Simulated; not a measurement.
# SnAu: altered inputs and their outcomes, part 2 of 3

Aim, for SnAu: alter the input in ways that users do by mistake, and trace each outcome to its cause.

DFT PBE, scalar-relativistic, plane waves, PAW. Earlier steps stand in the parts before.

The input of step 2, to which the differences refer:

```yaml
crystal:
  lattice:
    - [4.3139984447, 0.0, 0.0]
    - [-2.1569992223, 3.736032245, 0.0]
    - [0.0, 0.0, 5.512]
  atoms:
    - { symbol: Sn, position: [0.3333333333, 0.6666666667, 0.25] }
    - { symbol: Sn, position: [0.6666666667, 0.3333333333, 0.75] }
    - { symbol: Au, position: [0.0, 0.0, 0.0] }
    - { symbol: Au, position: [0.0, 0.0, 0.5] }
basis:
  ecutwfc: 420
kpoints:
  mp_grid: { grid: [12, 12, 8] }
hamiltonian:
  xc: pbe
scf:
  occupations: { method: gaussian, width: 0.1 }
output:
  forces: true
  stress: true
  eigenvalues: true
  populations: true
  write_density: true
  write_potential: true
  elf: true
  volumetric_format: npy
```

**4. The cure for trial 1**

The COD entry's cell or inner coordinates are ideal or old and differ from later refinements, so a difference from it is no clean test against experiment.

input.yaml reads:

```yaml
crystal:
  lattice:
    - [4.3139984447, 0.0, 0.0]
    - [-2.1569992223, 3.736032245, 0.0]
    - [0.0, 0.0, 5.512]
  atoms:
    - { symbol: Sn, position: [0.3869319927, 0.6675045921, 0.2709902732] }
    - { symbol: Sn, position: [0.6575055579, 0.334628863, 0.7966102136] }
    - { symbol: Au, position: [-0.029070367, -0.0190672348, 0.0382256866] }
    - { symbol: Au, position: [0.0153850556, 0.0154133726, 0.4724475761] }
basis:
  ecutwfc: 420
kpoints:
  mp_grid: { grid: [6, 6, 4] }
hamiltonian:
  xc: pbe
scf:
  occupations: { method: gaussian, width: 0.1 }
output:
  forces: true
  stress: true
  eigenvalues: true
relax:
  adjacent_minimum: "off"
  f_tol: 0.005
  max_steps: 100
  cell: { stress_tol: 0.05 }
```

Launch:

```
> dft run input.yaml --threads 1 --pin off --max-ram 2560MiB --backend cpu --events-out ev --progress --plain --runs-dir out
```

Output:

```text
Warning: RAYON_NUM_THREADS=1 ignored (pool sized by the plan → 1); use --threads N
Engine: dft, aarch64-unknown-linux-gnu
Pseudopotentials: kind: paw
Pseudopotential: Sn, paw, valence charge 14, recommended cutoff 420 eV (normal), Sn.paw
Pseudopotential: Au, paw, valence charge 19, recommended cutoff 420 eV (normal), Au.paw
Functional definition: PBE
  parameter kappa = 0.804
  parameter beta = 0.06672455060314922
  exchange = pbe_x(kappa = kappa, mu = beta*pi^2/3)
  correlation = pbe_c(beta = beta)
Crystal: 4 atoms, lattice volume = 88.838 Å³
Basis set: ecut = 420 eV, 1753 PW (Γ), exchange–correlation on 60×60×80 points (8 copies of the dense FFT grid, shifted against one another)
Bands: 40, of which v1, the nominal top of the filled ones, is band 33 counted from 1 (32 counted from 0)
Symmetry: 1 space group operations
Space group: P1 (ITA 1), of the structure as read, at distance tolerance 4.5e-5 Å
k-points: 76 of 144 (time reversal used)
Non-local potential: Sn, projectors of the file, l = 0: 2, l = 1: 2, l = 2: 2, l = 3: 2
Non-local potential: Au, projectors of the file, l = 0: 3, l = 1: 2, l = 2: 2, l = 3: 1
PAW form: soft (Blöchl's): semilocal exchange-correlation on the pseudo side does not see the compensation charge
PAW one-centre angular grid: Sn, 590 points (default); XC on 64 Gauss nodes
PAW one-centre angular grid: Au, 590 points (default); XC on 64 Gauss nodes
Initial density: superposition of atomic densities (neutral atoms: chi_scale 0, normalization atom), corrected by the library's trained network
Initial wavefunctions: pseudopotential atomic-orbital guess
Functional: x = pbe(κ = 0.804, μ = 0.2195149727645171), c = pbe(β = 0.06672455060314922)
SCF iter   1: F=—  HF=-38346.414116 eV  |F-HF|=—  |Δ(HF+E_count)|=         —  Δρ=2.32e-3  dr2=2.85e-3  ethr=1.77e-3  ⟨swp⟩=7.1  Hψ=12725  notcnv=0  defer=16
preconditioner: auto → LDOS  [metal: Δε(μ)=0.004 eV  Ē_g=15.884 eV  σ=0.100 eV  W_gap=0.03  n_scr=22 (ndim 8)  ℏωp=27.9 eV  f_vac=0.022  D(μ)=2.06/eV (n_scr^D=20)  β→1.0]
SCF iter   2: F=—  HF=-38346.415742 eV  |F-HF|=—  |Δ(HF+E_count)|=   1.63e-3  Δρ=1.09e-3  dr2=1.42e-3  ethr=4.31e-6  ⟨swp⟩=2.6  Hψ=6055  notcnv=0  defer=26
SCF iter   3: F=—  HF=-38346.415349 eV  |F-HF|=—  |Δ(HF+E_count)|=   3.93e-4  Δρ=3.88e-4  dr2=2.19e-4  ethr=2.15e-6  ⟨swp⟩=2.0  Hψ=5098  notcnv=0  defer=26
SCF iter   4: F=—  HF=-38346.415308 eV  |F-HF|=—  |Δ(HF+E_count)|=   4.12e-5  Δρ=1.14e-4  dr2=1.30e-5  ethr=3.31e-7  ⟨swp⟩=2.0  Hψ=4804  notcnv=0  defer=26
SCF iter   5: F=—  HF=-38346.415310 eV  |F-HF|=—  |Δ(HF+E_count)|=   2.23e-6  Δρ=2.94e-5  dr2=1.59e-6  ethr=1.96e-8  ⟨swp⟩=2.0  Hψ=4376  notcnv=0  defer=26
SCF iter   6: F=-38346.415310 eV  HF=-38346.415310 eV  |F-HF|=1.13e-8  |Δ(HF+E_count)|=   9.90e-9  Δρ=7.35e-6  dr2=5.38e-8  ethr=1.52e-10  ⟨swp⟩=8.6  Hψ=16078  notcnv=0
SCF 1 converged in 6 iterations: F = -38346.415310 eV  dr2 = 5.38e-8
relax step   1: F+E_penalty+E_count = -38346.41531011 eV  Δ(F+E_penalty+E_count) = +0.000e0 eV  max|allowed force component| = 5.970e0 eV/Å  Δτ_max = 0.0000 Å  P = +15.312 GPa  Ω = 88.838 Å³  (6 SCF iters, dr2 threshold 1.00e-7 eV, accepted)
Crystal: 4 atoms, lattice volume = 93.793 Å³
Basis set: ecut = 420 eV, 1837 PW (Γ), exchange–correlation on 60×60×80 points (8 copies of the dense FFT grid, shifted against one another)
Initial density: handed on by an earlier stage of this run
Initial wavefunctions: those handed on with the density
iter 1 solved again at ethr=6.25e-4 eV; its pass at ethr=3.10e-3 eV (dr2=4.13e-1 eV) is discarded
SCF iter   1: F=—  HF=-38347.836364 eV  |F-HF|=—  |Δ(HF+E_count)|=         —  Δρ=1.79e-2  dr2=4.16e-1  ethr=6.25e-4  ⟨swp⟩=1.2  Hψ=15346  notcnv=0
preconditioner: auto → LDOS  [metal: Δε(μ)=0.030 eV  Ē_g=15.505 eV  σ=0.100 eV  W_gap=0.17  n_scr=22 (ndim 8)  ℏωp=27.1 eV  f_vac=0.029  D(μ)=1.36/eV (n_scr^D=2)  β→1.0]
SCF iter   2: F=—  HF=-38347.897585 eV  |F-HF|=—  |Δ(HF+E_count)|=   6.12e-2  Δρ=1.59e-2  dr2=5.74e-1  ethr=6.25e-4  ⟨swp⟩=3.3  Hψ=6614  notcnv=0  defer=8
SCF iter   3: F=—  HF=-38347.732437 eV  |F-HF|=—  |Δ(HF+E_count)|=   1.65e-1  Δρ=2.06e-3  dr2=5.78e-3  ethr=6.25e-4  ⟨swp⟩=2.0  Hψ=5003  notcnv=0  defer=134
SCF iter   4: F=—  HF=-38347.731351 eV  |F-HF|=—  |Δ(HF+E_count)|=   1.09e-3  Δρ=4.53e-4  dr2=2.39e-4  ethr=8.76e-6  ⟨swp⟩=2.8  Hψ=5176  notcnv=0  defer=134
SCF iter   5: F=—  HF=-38347.731289 eV  |F-HF|=—  |Δ(HF+E_count)|=   6.17e-5  Δρ=1.07e-4  dr2=8.85e-6  ethr=3.62e-7  ⟨swp⟩=2.0  Hψ=4806  notcnv=0  defer=134
SCF iter   6: F=—  HF=-38347.731290 eV  |F-HF|=—  |Δ(HF+E_count)|=   1.29e-6  Δρ=2.79e-5  dr2=7.19e-7  ethr=1.34e-8  ⟨swp⟩=2.0  Hψ=4812  notcnv=0  defer=134
SCF iter   7: F=-38347.731290 eV  HF=-38347.731290 eV  |F-HF|=8.47e-9  |Δ(HF+E_count)|=   1.06e-7  Δρ=8.83e-6  dr2=6.71e-8  ethr=6.06e-10  ⟨swp⟩=10.5  Hψ=13625  notcnv=0
SCF 2 converged in 7 iterations: F = -38347.731290 eV  dr2 = 6.71e-8
relax step   2: F+E_penalty+E_count = -38347.73129045 eV  Δ(F+E_penalty+E_count) = -1.316e0 eV  max|allowed force component| = 4.668e-1 eV/Å  Δτ_max = 0.1948 Å  P = +2.199 GPa  Ω = 93.793 Å³  energy of the carried Pulay correction = -2.099e-3 eV  (7 SCF iters, dr2 threshold 4.00e-7 eV, accepted)
Crystal: 4 atoms, lattice volume = 96.279 Å³
Basis set: ecut = 420 eV, 1881 PW (Γ), exchange–correlation on 60×60×80 points (8 copies of the dense FFT grid, shifted against one another)
iter 1 solved again at ethr=1.45e-4 eV; its pass at ethr=3.10e-3 eV (dr2=9.58e-2 eV) is discarded
SCF iter   1: F=—  HF=-38347.842073 eV  |F-HF|=—  |Δ(HF+E_count)|=         —  Δρ=1.08e-2  dr2=9.65e-2  ethr=1.45e-4  ⟨swp⟩=1.4  Hψ=15765  notcnv=0
preconditioner: auto → LDOS  [metal: Δε(μ)=0.009 eV  Ē_g=15.350 eV  σ=0.100 eV  W_gap=0.05  n_scr=22 (ndim 8)  ℏωp=26.8 eV  f_vac=0.030  D(μ)=1.70/eV (n_scr^D=8)  β→1.0]
SCF iter   2: F=—  HF=-38347.838387 eV  |F-HF|=—  |Δ(HF+E_count)|=   3.69e-3  Δρ=7.53e-3  dr2=7.17e-2  ethr=1.45e-4  ⟨swp⟩=2.4  Hψ=5963  notcnv=0
SCF iter   3: F=—  HF=-38347.811164 eV  |F-HF|=—  |Δ(HF+E_count)|=   2.72e-2  Δρ=8.78e-4  dr2=5.88e-4  ethr=1.09e-4  ⟨swp⟩=2.0  Hψ=5482  notcnv=0  defer=7
SCF iter   4: F=—  HF=-38347.811158 eV  |F-HF|=—  |Δ(HF+E_count)|=   6.69e-6  Δρ=2.60e-4  dr2=6.21e-5  ethr=8.91e-7  ⟨swp⟩=2.0  Hψ=5122  notcnv=0  defer=7
SCF iter   5: F=—  HF=-38347.811154 eV  |F-HF|=—  |Δ(HF+E_count)|=   3.49e-6  Δρ=6.82e-5  dr2=4.75e-6  ethr=9.41e-8  ⟨swp⟩=2.2  Hψ=5164  notcnv=0  defer=7
SCF iter   6: F=-38347.811155 eV  HF=-38347.811155 eV  |F-HF|=1.76e-8  |Δ(HF+E_count)|=   1.02e-6  Δρ=1.88e-5  dr2=3.28e-7  ethr=6.06e-10  ⟨swp⟩=7.3  Hψ=14953  notcnv=0
SCF 3 converged in 6 iterations: F = -38347.811155 eV  dr2 = 3.28e-7
relax step   3: F+E_penalty+E_count = -38347.81115516 eV  Δ(F+E_penalty+E_count) = -7.986e-2 eV  max|allowed force component| = 1.342e-2 eV/Å  Δτ_max = 0.1082 Å  P = -0.443 GPa  Ω = 96.279 Å³  energy of the carried Pulay correction = -3.110e-3 eV  (6 SCF iters, dr2 threshold 4.00e-7 eV, accepted)
Crystal: 4 atoms, lattice volume = 95.530 Å³
Basis set: ecut = 420 eV, 1849 PW (Γ), exchange–correlation on 60×60×80 points (8 copies of the dense FFT grid, shifted against one another)
iter 1 solved again at ethr=2.48e-6 eV; its pass at ethr=3.10e-3 eV (dr2=1.63e-3 eV) is discarded
SCF iter   1: F=—  HF=-38347.813182 eV  |F-HF|=—  |Δ(HF+E_count)|=         —  Δρ=1.24e-3  dr2=2.11e-3  ethr=2.48e-6  ⟨swp⟩=2.0  Hψ=13798  notcnv=0
preconditioner: auto → LDOS  [metal: Δε(μ)=0.091 eV  Ē_g=15.381 eV  σ=0.100 eV  W_gap=0.42  n_scr=22 (ndim 8)  ℏωp=26.9 eV  f_vac=0.028  D(μ)=1.72/eV (n_scr^D=8)  β→1.0]
SCF iter   2: F=—  HF=-38347.812923 eV  |F-HF|=—  |Δ(HF+E_count)|=   2.59e-4  Δρ=9.48e-4  dr2=9.82e-4  ethr=2.48e-6  ⟨swp⟩=2.0  Hψ=5343  notcnv=0
SCF iter   3: F=—  HF=-38347.812637 eV  |F-HF|=—  |Δ(HF+E_count)|=   2.86e-4  Δρ=1.40e-4  dr2=2.42e-5  ethr=1.49e-6  ⟨swp⟩=2.0  Hψ=4903  notcnv=0
SCF iter   4: F=—  HF=-38347.812639 eV  |F-HF|=—  |Δ(HF+E_count)|=   2.64e-6  Δρ=2.31e-5  dr2=5.16e-7  ethr=3.66e-8  ⟨swp⟩=2.0  Hψ=4115  notcnv=0
SCF iter   5: F=-38347.812639 eV  HF=-38347.812639 eV  |F-HF|=6.90e-8  |Δ(HF+E_count)|=   7.37e-8  Δρ=9.06e-6  dr2=9.62e-8  ethr=6.06e-10  ⟨swp⟩=7.0  Hψ=12797  notcnv=0
SCF 4 converged in 5 iterations: F = -38347.812639 eV  dr2 = 9.62e-8
relax step   4: F+E_penalty+E_count = -38347.81263941 eV  Δ(F+E_penalty+E_count) = -1.484e-3 eV  max|allowed force component| = 1.605e-3 eV/Å  Δτ_max = 0.0078 Å  P = +0.077 GPa  Ω = 95.530 Å³  energy of the carried Pulay correction = -2.808e-3 eV  (5 SCF iters, dr2 threshold 4.00e-7 eV, accepted)
Crystal: 4 atoms, lattice volume = 95.603 Å³
iter 1 solved again at ethr=2.48e-8 eV; its pass at ethr=3.10e-3 eV (dr2=1.64e-5 eV) is discarded
SCF iter   1: F=—  HF=-38347.812648 eV  |F-HF|=—  |Δ(HF+E_count)|=         —  Δρ=1.19e-4  dr2=1.88e-5  ethr=2.48e-8  ⟨swp⟩=2.0  Hψ=13356  notcnv=0
preconditioner: auto → LDOS  [metal: Δε(μ)=0.098 eV  Ē_g=15.380 eV  σ=0.100 eV  W_gap=0.43  n_scr=22 (ndim 8)  ℏωp=26.9 eV  f_vac=0.028  D(μ)=1.70/eV (n_scr^D=8)  β→1.0]
SCF iter   2: F=—  HF=-38347.812647 eV  |F-HF|=—  |Δ(HF+E_count)|=   1.38e-6  Δρ=8.99e-5  dr2=8.81e-6  ethr=2.48e-8  ⟨swp⟩=2.0  Hψ=5285  notcnv=0
SCF iter   3: F=—  HF=-38347.812644 eV  |F-HF|=—  |Δ(HF+E_count)|=   2.50e-6  Δρ=1.31e-5  dr2=2.06e-7  ethr=1.34e-8  ⟨swp⟩=3.0  Hψ=5398  notcnv=0
SCF iter   4: F=-38347.812644 eV  HF=-38347.812644 eV  |F-HF|=7.35e-10  |Δ(HF+E_count)|=   4.33e-8  Δρ=2.15e-6  dr2=3.73e-9  ethr=6.90e-11  ⟨swp⟩=6.3  Hψ=12138  notcnv=0
SCF 5 converged in 4 iterations: F = -38347.812644 eV  dr2 = 3.73e-9
relax step   5: F+E_penalty+E_count = -38347.81264397 eV  Δ(F+E_penalty+E_count) = -4.562e-6 eV  max|allowed force component| = 1.840e-4 eV/Å  Δτ_max = 0.0007 Å  P = +0.018 GPa  Ω = 95.603 Å³  energy of the carried Pulay correction = -2.838e-3 eV  (4 SCF iters, dr2 threshold 4.55e-8 eV, accepted)
Crystal: 4 atoms, lattice volume = 95.611 Å³
Basis set: ecut = 420 eV, 1861 PW (Γ), exchange–correlation on 60×60×80 points (8 copies of the dense FFT grid, shifted against one another)
iter 1 solved again at ethr=1.75e-8 eV; its pass at ethr=3.10e-3 eV (dr2=1.15e-5 eV) is discarded
SCF iter   1: F=—  HF=-38347.812652 eV  |F-HF|=—  |Δ(HF+E_count)|=         —  Δρ=6.95e-5  dr2=1.68e-6  ethr=1.75e-8  ⟨swp⟩=3.0  Hψ=14516  notcnv=0
preconditioner: auto → LDOS  [metal: Δε(μ)=0.108 eV  Ē_g=15.379 eV  σ=0.100 eV  W_gap=0.47  n_scr=22 (ndim 8)  ℏωp=26.9 eV  f_vac=0.028  D(μ)=1.68/eV (n_scr^D=8)  β→1.0]
SCF iter   2: F=—  HF=-38347.812657 eV  |F-HF|=—  |Δ(HF+E_count)|=   5.29e-6  Δρ=1.63e-5  dr2=2.74e-7  ethr=2.55e-9  ⟨swp⟩=2.0  Hψ=5393  notcnv=0
SCF iter   3: F=—  HF=-38347.812657 eV  |F-HF|=—  |Δ(HF+E_count)|=   9.07e-8  Δρ=5.60e-6  dr2=3.50e-8  ethr=4.15e-10  ⟨swp⟩=2.2  Hψ=5371  notcnv=0
SCF iter   4: F=-38347.812657 eV  HF=-38347.812657 eV  |F-HF|=1.02e-10  |Δ(HF+E_count)|=   1.07e-8  Δρ=1.22e-6  dr2=9.68e-10  ethr=1.29e-11  ⟨swp⟩=5.4  Hψ=11225  notcnv=0
SCF 6 converged in 4 iterations: F = -38347.812657 eV  dr2 = 9.68e-10
relax step   6: F+E_penalty+E_count = -38347.81265739 eV  Δ(F+E_penalty+E_count) = -1.342e-5 eV  max|allowed force component| = 5.187e-5 eV/Å  Δτ_max = 0.0001 Å  P = -0.000 GPa  Ω = 95.611 Å³  energy of the carried Pulay correction = -2.841e-3 eV  (4 SCF iters, dr2 threshold 8.50e-9 eV, accepted)
Initial wavefunctions: pseudopotential atomic-orbital guess (no wavefunctions were taken with the density)
iter 1 solved again at ethr=5.18e-8 eV; its pass at ethr=3.10e-3 eV (dr2=3.42e-5 eV) is discarded
SCF iter   1: F=—  HF=-38347.813750 eV  |F-HF|=—  |Δ(HF+E_count)|=         —  Δρ=3.39e-4  dr2=4.23e-6  ethr=5.18e-8  ⟨swp⟩=4.4  Hψ=21185  notcnv=0
SCF iter   2: F=—  HF=-38347.814903 eV  |F-HF|=—  |Δ(HF+E_count)|=   1.15e-3  Δρ=3.71e-5  dr2=8.45e-7  ethr=6.40e-9  ⟨swp⟩=2.0  Hψ=5550  notcnv=0
SCF iter   3: F=—  HF=-38347.814903 eV  |F-HF|=—  |Δ(HF+E_count)|=   5.99e-7  Δρ=1.67e-5  dr2=2.40e-7  ethr=1.28e-9  ⟨swp⟩=2.0  Hψ=5550  notcnv=0
SCF iter   4: F=—  HF=-38347.814903 eV  |F-HF|=—  |Δ(HF+E_count)|=   2.29e-7  Δρ=3.80e-6  dr2=1.27e-8  ethr=3.63e-10  ⟨swp⟩=3.0  Hψ=6241  notcnv=0
SCF iter   5: F=—  HF=-38347.814903 eV  |F-HF|=—  |Δ(HF+E_count)|=   1.11e-8  Δρ=9.61e-7  dr2=8.91e-10  ethr=1.93e-11  ⟨swp⟩=2.0  Hψ=4939  notcnv=0
SCF iter   6: F=-38347.814903 eV  HF=-38347.814903 eV  |F-HF|=1.46e-11  |Δ(HF+E_count)|=  1.46e-10  Δρ=1.33e-7  dr2=1.82e-11  ethr=1.00e-12  ⟨swp⟩=3.9  Hψ=12808  notcnv=0
SCF 7 converged in 6 iterations: F = -38347.814903 eV  dr2 = 1.82e-11
relax step   7: F+E_penalty+E_count = -38347.81490296 eV  Δ(F+E_penalty+E_count) = -2.246e-3 eV  max|allowed force component| = 5.789e-5 eV/Å  Δτ_max = 0.0000 Å  P = -0.020 GPa  Ω = 95.611 Å³  stress off target by 2.25e-2 GPa  SCF on the basis re-selected at this cell (its energy is not comparable with the rows above)  (6 SCF iters)
basis re-selected at this cell: Δ(F+E_penalty+E_count) = -2.246e-3 eV, ΔP = -0.019 GPa vs the last step (what re-selecting the basis moved, of the pressure what is left beyond the Pulay correction that the steps carried, after the strain that the cell walked since its last selection, with what the two solves' SCF thresholds leave and, on support functions, any second-order correction that the steps lacked; it is no measure of the basis error at this ecutwfc). This SCF's stress stands 2.25e-2 GPa from its target on what of the cell is left free (relax.cell.stress_tol is 5.00e-2 GPa) and its largest allowed force component is 5.79e-5 eV/Å (relax.f_tol is 5.00e-3 eV/Å): within both
SCF converged after 6 iterations
Free energy (F): -38347.814903 eV
Harris-Foulkes:  -38347.814903 eV  (|F-HF|=1.46e-11)
Internal energy: -38347.806524 eV  (E = F + TS)
E sigma→0 (E₀):  -38347.810714 eV
Entropy (-TS):   -0.008379 eV (-2.095 meV/atom)
Fermi energy:    13.348605 eV
--- Per-component energies (eV) ---
  E_band       = -807.719588
  E_kinetic    = 1580.909852
  E_local      = -6530.362921  (includes V_loc(G=0)·N_el)
  E_nonlocal   = 80.339057
  E_hartree    = 3118.504569
  E_xc         = -1221.294823
  E_vxc        = -742.746724  (∫ρ·V_xc dr)
  E_paw        = -27685.129030  (= ΣΔE_a)
  E_vpaw       = -1432.870891  (= ΣTr[D̂ρ^β])
  E_aug_tail   = 0.002868  (compensation charges beyond the density's cutoff)
  E_ewald      = -7690.776098
  E_smearing   = -0.008379  (= −TS)
  E_closure    = 0.000000  (closes the sum)
  Σ components = -38347.814903   (vs F -38347.814903, Δ=0.00e0)
--- Forces (eV/Å), atoms counted from 1 ---
  atom   1  Sn    -0.00005816     0.00002997     0.00001728
  atom   2  Sn     0.00004565    -0.00004537    -0.00002017
  atom   3  Au     0.00000223     0.00000270    -0.00000066
  atom   4  Au     0.00000923     0.00001282     0.00000363
  max |Σ_I F_I| component: 1.05e-6 eV/Å
--- Stress (GPa, compression-positive) ---
       -0.022478      -0.000008      -0.000032
       -0.000008      -0.022536       0.000027
       -0.000032       0.000027      -0.014044
  P = ⅓ Tr σ = -0.0197 GPa (-0.197 kbar)
--- Band table (eV; the first three rows and the last of 76) ---
  k-point 0: bands = ["-92.7545", "-92.7498", "-44.2605", "-44.1814", "-44.1814", "-44.1699", "-44.1699", "-44.1295", "-8.2551", "-8.2551", "-8.2472", "-8.2472", "-8.2425", "-8.2425", "-8.2231", "-8.2117", "-8.2068", "-8.2068", "2.8609", "6.9246", "7.1146", "7.4511", "7.4918", "7.4919", "8.2520", "8.2520", "8.8011", "8.8011", "9.6356", "9.6356", "12.2436", "14.2953", "14.2957", "15.9602", "16.2661", "16.5174", "16.5175", "17.2472", "19.1527", "19.1529"]
  k-point 1: bands = ["-92.7538", "-92.7505", "-44.2415", "-44.1797", "-44.1797", "-44.1716", "-44.1716", "-44.1488", "-8.2551", "-8.2551", "-8.2489", "-8.2489", "-8.2362", "-8.2362", "-8.2212", "-8.2132", "-8.2115", "-8.2115", "3.1756", "5.4686", "7.4574", "7.6825", "7.6825", "8.3791", "8.3792", "8.5698", "8.6303", "8.6303", "9.2945", "9.2945", "12.1100", "14.8169", "14.8172", "14.9841", "16.3918", "16.3919", "16.9324", "17.4417", "19.0031", "19.0032"]
  k-point 2: bands = ["-92.7521", "-92.7521", "-44.1953", "-44.1953", "-44.1757", "-44.1757", "-44.1756", "-44.1756", "-8.2526", "-8.2526", "-8.2526", "-8.2526", "-8.2233", "-8.2233", "-8.2233", "-8.2233", "-8.2170", "-8.2170", "4.0803", "4.0803", "8.1657", "8.1657", "8.1657", "8.1658", "8.2937", "8.2937", "8.7415", "8.7415", "8.7415", "8.7416", "13.2000", "13.2001", "15.8016", "15.8016", "15.8017", "15.8018", "17.7667", "17.7667", "19.0235", "19.0235"]
  k-point 75: bands = ["-92.7521", "-92.7521", "-44.1952", "-44.1952", "-44.1760", "-44.1760", "-44.1758", "-44.1757", "-8.2476", "-8.2476", "-8.2434", "-8.2434", "-8.2403", "-8.2403", "-8.2209", "-8.2209", "-8.2035", "-8.2035", "5.3504", "5.3504", "7.6052", "7.6052", "8.2237", "8.2237", "8.3798", "8.3798", "8.9183", "8.9183", "9.0912", "9.0912", "9.5881", "9.5881", "13.9310", "13.9310", "14.8521", "14.8521", "17.7723", "17.7723", "20.6139", "20.6139"]
--- Relaxed structure (6 steps of the walk, 6 accepted, 1 SCFs on fresh bases) ---
  F+E_penalty+E_count = -38347.81490296 eV   max|allowed force component| = 5.789e-5 eV/Å   (the final SCF, on the basis selected at the relaxed cell)
  cell:  # Å, volume = 95.6106 Å³
    - [4.398218515085519, 2.675826972193817e-5, 2.180026973117406e-6]
    - [-2.199086084150443, 3.808994026135694, -2.7276937346590667e-6]
    - [2.7854225795064625e-6, -2.416171204022484e-6, 5.707122872271838]
  atoms:
    - { symbol: Sn, position: [0.3410254656264559, 0.6662806447136136, 0.26956782765606907] }
    - { symbol: Sn, position: [0.6743512463499433, 0.3329596525150462, 0.769569184828563] }
    - { symbol: Au, position: [0.007688554739366994, -0.0003796328782048178, 0.019568395394388278] }
    - { symbol: Au, position: [0.007686972484233738, -0.0003810714504548381, 0.5195683416209799] }
```

Run time: 2.5 min. Hardware: 1 thread of Arm Neoverse V2, shared host; peak memory 0.48 GiB.

The steps of the relaxation:

```
step  E - E(step 1) (eV/cell)  largest force component (eV/Å)  pressure (GPa)  volume (Å³)
   1                   0.0000                          5.9699           15.31        88.84
   2                  -1.3160                          0.4668            2.20        93.79
   3                  -1.3958                          0.0134           -0.44        96.28
   4                  -1.3973                          0.0016            0.08        95.53
   5                  -1.3973                          0.0002            0.02        95.60
   6                  -1.3973                          0.0001            0.00        95.61
   7                  -1.3996                          0.0001           -0.02        95.61
```

Step 1 is the start. Step 7 repeats the geometry before it on a plane-wave basis chosen anew for that cell, so its energy need not be comparable with the rows above.

|  | before | after | change |
| --- | --- | --- | --- |
| a (Å) | 4.314 | 4.398 | +2.0 % |
| b (Å) | 4.314 | 4.398 | +2.0 % |
| c (Å) | 5.512 | 5.707 | +3.5 % |
| volume (Å³/atom) | 22.21 | 23.90 | +7.6 % |
| shortest distance (Å) | 2.400 | 2.854 | +18.9 % |
| space group (0.01 Å) | P1 | P6_3/mmc | changed |

Read-out: -9586.9527 eV/atom at zero smearing, volume 23.90 Å³/atom and no gap on the mesh.

[end of part 2 of 3]
